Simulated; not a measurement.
## Molecular dynamics of NaCeMo2O8

input.yaml

```yaml
crystal:
  lattice:
    - [5.49635, 0.0, 0.0]
    - [0.0, 5.49635, 0.0]
    - [0.0, 0.0, 11.855138]
  atoms:
    - { symbol: Na, position: [-0.00907136, 0.46749258, 0.26957615] }
    - { symbol: Ce, position: [-0.02121691, -0.02911403, 0.48978017] }
    - { symbol: Mo, position: [0.51076419, 0.03208102, 0.24559718] }
    - { symbol: Mo, position: [0.0281201, -0.00769485, 0.0058067] }
    - { symbol: O, position: [0.43069335, 0.31541111, 0.185159] }
    - { symbol: O, position: [0.13735961, 0.30642316, 0.65469105] }
    - { symbol: O, position: [0.28842614, 0.13641721, 0.92367555] }
    - { symbol: O, position: [0.25251133, 0.34116818, 0.4287654] }
    - { symbol: O, position: [0.15150464, 0.7833119, 0.1059329] }
    - { symbol: O, position: [0.37204338, 0.7587111, 0.56217708] }
    - { symbol: O, position: [0.28205564, 0.91635753, 0.32429253] }
    - { symbol: O, position: [0.32760319, 0.61540209, 0.83507473] }
    - { symbol: Na, position: [0.54705376, -0.01030709, 0.79628494] }
    - { symbol: Ce, position: [0.50130298, 0.45760286, 0.01597133] }
    - { symbol: Mo, position: [0.03970073, 0.4661189, 0.77505903] }
    - { symbol: Mo, position: [0.48546613, 0.48566575, 0.50480379] }
    - { symbol: O, position: [0.9158048, 0.72528689, 0.71527769] }
    - { symbol: O, position: [0.60199072, 0.83069214, 0.13775525] }
    - { symbol: O, position: [0.78110682, 0.60249456, 0.43801722] }
    - { symbol: O, position: [0.81171659, 0.85725374, 0.92509807] }
    - { symbol: O, position: [0.60518784, 0.29917345, 0.61282098] }
    - { symbol: O, position: [0.86964431, 0.17919222, 0.10404422] }
    - { symbol: O, position: [0.80116897, 0.31343635, 0.8586556] }
    - { symbol: O, position: [0.74188352, 0.12952943, 0.34018284] }
basis:
  ecutwfc: 420.0
kpoints:
  mp_grid: { grid: [2, 2, 1] }
hamiltonian:
  xc: pbe
scf:
  occupations: { method: fermi_dirac, width: 0.05 }
  lower_state_search: "off"
md:
  timestep: 1
  n_steps: 290
  ensemble: nve
  temperature: 1920.0
  initial_velocities: maxwell_boltzmann
  seed: 177821
```

Command:

```bash
$ dft run input.yaml --threads 2 --pin off --max-ram 5120MiB --backend cpu --events-out ev --progress --plain --runs-dir out
```

It goes on from the last frame of an earlier run, with new velocities.

Output, in part (step lines):

```
md step     0: t =     0.00 fs  T =  1920.0 K  F+E_penalty+E_count = -45040.83846551 eV  E_kin = 5.708122 eV  conserved = -45035.13034396 eV  (26 SCF iters)
md step     1: t =     1.00 fs  T =  1882.1 K  F+E_penalty+E_count = -45040.72566334 eV  E_kin = 5.595412 eV  conserved = -45035.13025147 eV  (21 SCF iters)
md step     2: t =     2.00 fs  T =  1837.3 K  F+E_penalty+E_count = -45040.59209463 eV  E_kin = 5.462109 eV  conserved = -45035.12998612 eV  (20 SCF iters)
md step     3: t =     3.00 fs  T =  1786.9 K  F+E_penalty+E_count = -45040.44205983 eV  E_kin = 5.312511 eV  conserved = -45035.12954887 eV  (19 SCF iters)
md step     4: t =     4.00 fs  T =  1733.4 K  F+E_penalty+E_count = -45040.28247075 eV  E_kin = 5.153490 eV  conserved = -45035.12898100 eV  (20 SCF iters)
md step     5: t =     5.00 fs  T =  1679.7 K  F+E_penalty+E_count = -45040.12221242 eV  E_kin = 4.993857 eV  conserved = -45035.12835523 eV  (10 SCF iters)
md step     6: t =     6.00 fs  T =  1629.1 K  F+E_penalty+E_count = -45039.97102688 eV  E_kin = 4.843267 eV  conserved = -45035.12775989 eV  (13 SCF iters)
md step     7: t =     7.00 fs  T =  1584.6 K  F+E_penalty+E_count = -45039.83815903 eV  E_kin = 4.710879 eV  conserved = -45035.12728026 eV  (11 SCF iters)
[... lines left out ...]
md step   290: t =   290.00 fs  T =  1535.4 K  F+E_penalty+E_count = -45039.69506442 eV  E_kin = 4.564848 eV  conserved = -45035.13021620 eV  (19 SCF iters)
```

The steps, from the saved trajectory:

| time (fs) | T (K) | potential energy less start (eV) | conserved less start (meV/atom) |
| --- | --- | --- | --- |
| 0 | 1920 | 0.000 | 0.00 |
| 9 | 1523 | 1.184 | 0.14 |
| 18 | 1604 | 0.940 | 0.04 |
| 27 | 1545 | 1.115 | 0.05 |
| 36 | 1491 | 1.277 | 0.04 |
| 45 | 1224 | 2.070 | 0.07 |
| 54 | 1104 | 2.430 | 0.13 |
| 63 | 1625 | 0.878 | 0.01 |
| 72 | 1738 | 0.545 | 0.11 |
| 81 | 1997 | -0.231 | -0.04 |
| 90 | 1683 | 0.707 | 0.08 |
| 99 | 1437 | 1.437 | 0.08 |
| 108 | 1432 | 1.453 | 0.07 |
| 117 | 1465 | 1.355 | 0.05 |
| 126 | 1527 | 1.170 | 0.08 |
| 135 | 1758 | 0.482 | 0.02 |
| 144 | 1971 | -0.151 | 0.03 |
| 153 | 2028 | -0.319 | 0.06 |
| 162 | 1915 | 0.015 | 0.00 |
| 171 | 1680 | 0.713 | 0.02 |
| 180 | 1332 | 1.750 | 0.11 |
| 189 | 1192 | 2.165 | 0.07 |
| 198 | 1399 | 1.550 | 0.03 |
| 207 | 1653 | 0.795 | 0.11 |
| 216 | 1995 | -0.224 | -0.08 |
| 225 | 1682 | 0.709 | 0.09 |
| 234 | 1631 | 0.862 | 0.08 |
| 243 | 1524 | 1.177 | 0.04 |
| 252 | 1519 | 1.193 | 0.08 |
| 261 | 1570 | 1.041 | 0.01 |
| 270 | 1365 | 1.653 | 0.09 |
| 279 | 1423 | 1.480 | 0.08 |
| 288 | 1513 | 1.212 | 0.04 |

All steps were run. The conserved energy stayed within 0.21 meV per atom of its start (net change 0.0053 meV per atom), so the integration is sound. A run of 0.29 ps of so small a system gives no equilibrium averages. Limits of this set-up: coarse k mesh, magnetic elements without spin.

Mean squared displacements from the first frame to the last, about the centre of mass: Na 0.54 Å², Ce 0.05 Å², Mo 0.25 Å², O 0.40 Å².

Last frame:

```xyz
24
Lattice="5.4963 0.0000 0.0000 0.0000 5.4963 0.0000 0.0000 0.0000 11.8551" Properties=species:S:1:pos:R:3
Na 0.525 2.273 2.743
Ce -0.225 -0.183 6.024
Mo 3.209 -0.178 2.936
Mo 0.131 0.049 -0.359
O 2.282 1.224 1.918
O 0.603 1.659 8.120
O 1.624 1.010 10.838
O 1.554 1.757 5.739
O 0.933 4.119 0.404
O 1.815 4.223 6.884
O 1.777 4.397 3.526
O 1.233 3.756 9.847
Na 2.791 -0.223 8.817
Ce 2.630 2.550 0.305
Mo -0.100 2.935 9.019
Mo 2.841 2.757 6.431
O 4.416 4.302 7.874
O 3.993 4.106 1.759
O 4.134 3.051 5.280
O 3.905 4.859 11.034
O 3.549 1.758 7.753
O 5.107 1.226 0.863
O 4.508 2.162 10.413
O 4.709 0.350 3.766
```

Run time: 27 min on 2 threads of Arm Neoverse V1 (shared host), peak memory 1 GiB.
